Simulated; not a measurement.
**Nudged elastic band run: Si13O24**

Input:

```yaml
crystal:
  lattice:
    - [-2.4814, 4.297911, 5.436]
    - [4.9628, 0.0, 5.436]
    - [4.9628, 8.595822, 0.0]
  atoms:
    - { symbol: Si, position: [0.09146254, 0.58784096, 0.95594846] }
    - { symbol: Si, position: [0.39980262, 0.93145087, 0.03123078] }
    - { symbol: Si, position: [-0.00663814, -0.00300925, 0.26346425] }
    - { symbol: O, position: [0.31768097, 0.47330126, 0.9706997] }
    - { symbol: O, position: [0.17750652, 0.01612973, 0.1191008] }
    - { symbol: O, position: [0.93555386, 0.52010705, 0.11151033] }
    - { symbol: O, position: [0.56957906, 0.30433558, 0.14369885] }
    - { symbol: O, position: [0.91817024, 0.1995645, 0.3121441] }
    - { symbol: O, position: [0.55981749, 0.99016195, 0.07882123] }
    - { symbol: Si, position: [0.09830205, 0.58542978, 0.44364688] }
    - { symbol: Si, position: [0.41764759, 0.91202413, 0.53731196] }
    - { symbol: Si, position: [-0.0102882, 0.01695641, 0.76191086] }
    - { symbol: O, position: [0.30661762, 0.46245188, 0.48607347] }
    - { symbol: O, position: [0.20396503, 0.00037127, 0.63062683] }
    - { symbol: O, position: [0.93238158, 0.49809238, 0.60676808] }
    - { symbol: O, position: [0.6051708, 0.29056148, 0.62062913] }
    - { symbol: O, position: [0.95277882, 0.18921264, 0.85110471] }
    - { symbol: O, position: [0.58697964, 0.96190899, 0.58310487] }
    - { symbol: Si, position: [0.59543845, 0.06460632, 0.2019293] }
    - { symbol: Si, position: [0.9004868, 0.43730942, 0.29621597] }
    - { symbol: Si, position: [0.5042325, 0.49836297, 0.500399] }
    - { symbol: O, position: [0.81471259, 0.95137714, 0.22774766] }
    - { symbol: O, position: [0.65591929, 0.54656729, 0.33933884] }
    - { symbol: O, position: [0.43392142, 0.01007672, 0.36130484] }
    - { symbol: O, position: [0.06064353, 0.82350139, 0.40740231] }
    - { symbol: O, position: [0.45491904, 0.67102405, 0.58126195] }
    - { symbol: O, position: [0.07926034, 0.5370087, 0.3019453] }
    - { symbol: Si, position: [0.59894716, 0.04370678, 0.71098908] }
    - { symbol: Si, position: [0.91017221, 0.42798832, 0.79664928] }
    - { symbol: Si, position: [0.5003281, 0.49597597, 0.01473178] }
    - { symbol: O, position: [0.79906626, 0.92844881, 0.76484432] }
    - { symbol: O, position: [0.68004707, 0.52348003, 0.86297344] }
    - { symbol: O, position: [0.41214004, 0.0365421, 0.85451532] }
    - { symbol: O, position: [0.06723783, 0.82430284, 0.89641376] }
    - { symbol: O, position: [0.44327363, 0.69254085, 0.07272402] }
    - { symbol: O, position: [0.06631569, 0.51037045, 0.82593178] }
    - { symbol: Si, position: [0.88695248, 0.28326323, 0.55756756] }
basis:
  ecutwfc: 420.0
kpoints:
  mp_grid: { grid: [2, 2, 2] }
hamiltonian:
  xc: pbe
  dispersion: d3bj
  pseudopotentials: { kind: paw, paw: { folder: soft_1 } }
scf:
  occupations: { method: fermi_dirac, width: 0.02 }
  lower_state_search: "off"
neb:
  images: 3
  f_tol: 0.05
  initial_path: linear
  max_iterations: 72
  final_atoms:
    - { symbol: Si, position: [0.09827684, 0.57799749, 0.95262659] }
    - { symbol: Si, position: [0.41735792, 0.91526057, 0.0426758] }
    - { symbol: Si, position: [0.01129456, 0.00902574, 0.26188295] }
    - { symbol: O, position: [0.32134398, 0.47498732, 0.97199926] }
    - { symbol: O, position: [0.1924585, 0.03411657, 0.11275963] }
    - { symbol: O, position: [0.93276992, 0.54964279, 0.10981537] }
    - { symbol: O, position: [0.57501301, 0.30065381, 0.1424827] }
    - { symbol: O, position: [0.9329822, 0.2073076, 0.32212846] }
    - { symbol: O, position: [0.58192241, 0.95616593, 0.09706398] }
    - { symbol: Si, position: [0.07594547, 0.59125984, 0.45919947] }
    - { symbol: Si, position: [0.40477094, 0.92201914, 0.53208839] }
    - { symbol: Si, position: [-0.03451111, 0.00069376, 0.76409156] }
    - { symbol: O, position: [0.30230455, 0.45018813, 0.49426031] }
    - { symbol: O, position: [0.18173079, 0.04945949, 0.61975824] }
    - { symbol: O, position: [0.90156861, 0.56811153, 0.60960566] }
    - { symbol: O, position: [0.62120048, 0.31144514, 0.61608806] }
    - { symbol: O, position: [0.86000509, 0.18692097, 0.83805023] }
    - { symbol: O, position: [0.58492104, 0.94420381, 0.5777273] }
    - { symbol: Si, position: [0.60511695, 0.06332039, 0.20539778] }
    - { symbol: Si, position: [0.89543195, 0.44696566, 0.28384652] }
    - { symbol: Si, position: [0.5066824, 0.50037602, 0.51122166] }
    - { symbol: O, position: [0.82523609, 0.9645222, 0.23442788] }
    - { symbol: O, position: [0.66343669, 0.55110297, 0.35256162] }
    - { symbol: O, position: [0.42714186, 0.02238943, 0.35765463] }
    - { symbol: O, position: [0.09722935, 0.81818748, 0.38648538] }
    - { symbol: O, position: [0.39799205, 0.69059992, 0.58008907] }
    - { symbol: O, position: [0.04978544, 0.49353787, 0.34582634] }
    - { symbol: Si, position: [0.57700198, 0.07761193, 0.68904983] }
    - { symbol: Si, position: [0.91465862, 0.4142723, 0.77908159] }
    - { symbol: Si, position: [0.50935293, 0.49627491, 0.01379337] }
    - { symbol: O, position: [0.81878521, 0.96454091, 0.69465773] }
    - { symbol: O, position: [0.69094234, 0.52808344, 0.8700368] }
    - { symbol: O, position: [0.4701639, -0.00791025, 0.86616642] }
    - { symbol: O, position: [0.07244186, 0.81593378, 0.87739216] }
    - { symbol: O, position: [0.42719552, 0.67900518, 0.09360674] }
    - { symbol: O, position: [0.05566779, 0.47590617, 0.85108928] }
    - { symbol: Si, position: [1.24110258, 0.24303291, 0.67532281] }
  order_check: true
```

Run as:

```bash
$ dft run input.yaml --threads 4 --pin off --max-ram 10240MiB --backend cpu --events-out ev --progress --plain --runs-dir out
```

Output, in part (warnings, iteration lines):

```
NEB end point (image 0): max|allowed force component| = 1.677e-2 eV/Å (the criterion of neb.relax_end_points is 1.000e-2)
NEB end point (image 4): max|allowed force component| = 1.473e-2 eV/Å (the criterion of neb.relax_end_points is 1.000e-2)
WARN: dispersion: an atom stands within reach of a switch of its C6 between two reference coordination numbers of its element: through that C6 alone, e_disp changes by 0.025 eV or more while the distances to its neighbours run over a stretch of 0.05 Å that contains this geometry (sites counted from …
NEB iter   1: max|band force component| = 5.213e0 eV/Å  barrier→ = 5.8789 eV  barrier← = 5.9450 eV  Δτ_max = 0.1473 Å  (52 SCF iters)
NEB iter   2: max|band force component| = 2.970e0 eV/Å  barrier→ = 4.2237 eV  barrier← = 4.2898 eV  Δτ_max = 0.2000 Å  (28 SCF iters)
NEB iter   3: max|band force component| = 1.332e0 eV/Å  barrier→ = 2.6727 eV  barrier← = 2.7388 eV  Δτ_max = 0.1402 Å  (28 SCF iters)
NEB iter   4: max|band force component| = 1.128e0 eV/Å  barrier→ = 2.3286 eV  barrier← = 2.3947 eV  Δτ_max = 0.1903 Å  (27 SCF iters)
NEB iter   5: max|band force component| = 8.001e-1 eV/Å  barrier→ = 1.9146 eV  barrier← = 1.9807 eV  Δτ_max = 0.1459 Å  (28 SCF iters)
NEB iter   6: max|band force component| = 6.066e-1 eV/Å  barrier→ = 1.7828 eV  barrier← = 1.8489 eV  Δτ_max = 0.1985 Å  (26 SCF iters)
NEB iter   7: max|band force component| = 1.416e0 eV/Å  barrier→ = 1.3848 eV  barrier← = 1.4509 eV  Δτ_max = 0.0979 Å  (28 SCF iters)
NEB iter   8: max|band force component| = 1.065e0 eV/Å  barrier→ = 1.1305 eV  barrier← = 1.1965 eV  Δτ_max = 0.1896 Å  (27 SCF iters)
[... lines left out ...]
Error: NEB band did not converge after 72 iterations: max|band force component| = 2.77e0 eV/Å (threshold 5.0e-2); raise `neb.max_iterations` in a new run, which can start from the last band evaluated (`neb.initial_path`, with `crystal.atoms` and `neb.final_atoms` set to its first and last images), …
```

It did not converge within its limit. The band didn't meet its force threshold, so its energies are provisional: the largest band force was still 2.77 eV/Å, and over the last iterations the top moved between 0.88 and 1.03 eV. Neighbouring images lie up to 4.9 Å apart, so the band is torn or far too coarse. Limits of this set-up: a small cell, in which the defect meets its images.

Final band (atoms are numbered from 1 in the order of the input):

| image | path coordinate (Å) | energy (eV) | O15–Si37 (Å) | O16–Si37 (Å) | Si20–Si37 (Å) |
| --- | --- | --- | --- | --- | --- |
| 0 | 0.00 | 0.00 | 1.95 | 1.94 | 2.44 |
| 1 | 3.00 | 0.89 | 2.72 | 3.74 | 3.58 |
| 2 | 6.00 | 0.82 | 2.96 | 2.64 | 4.98 |
| 3 | 10.62 | 0.90 | 3.03 | 1.69 | 4.66 |
| 4 | 15.48 | -0.07 | 2.94 | 2.83 | 4.91 |

Time of the run: 36 min on 4 threads of Intel(R) Xeon(R) Platinum 8488C (Sapphire Rapids), with other jobs on the host, peak memory 2.7 GiB.
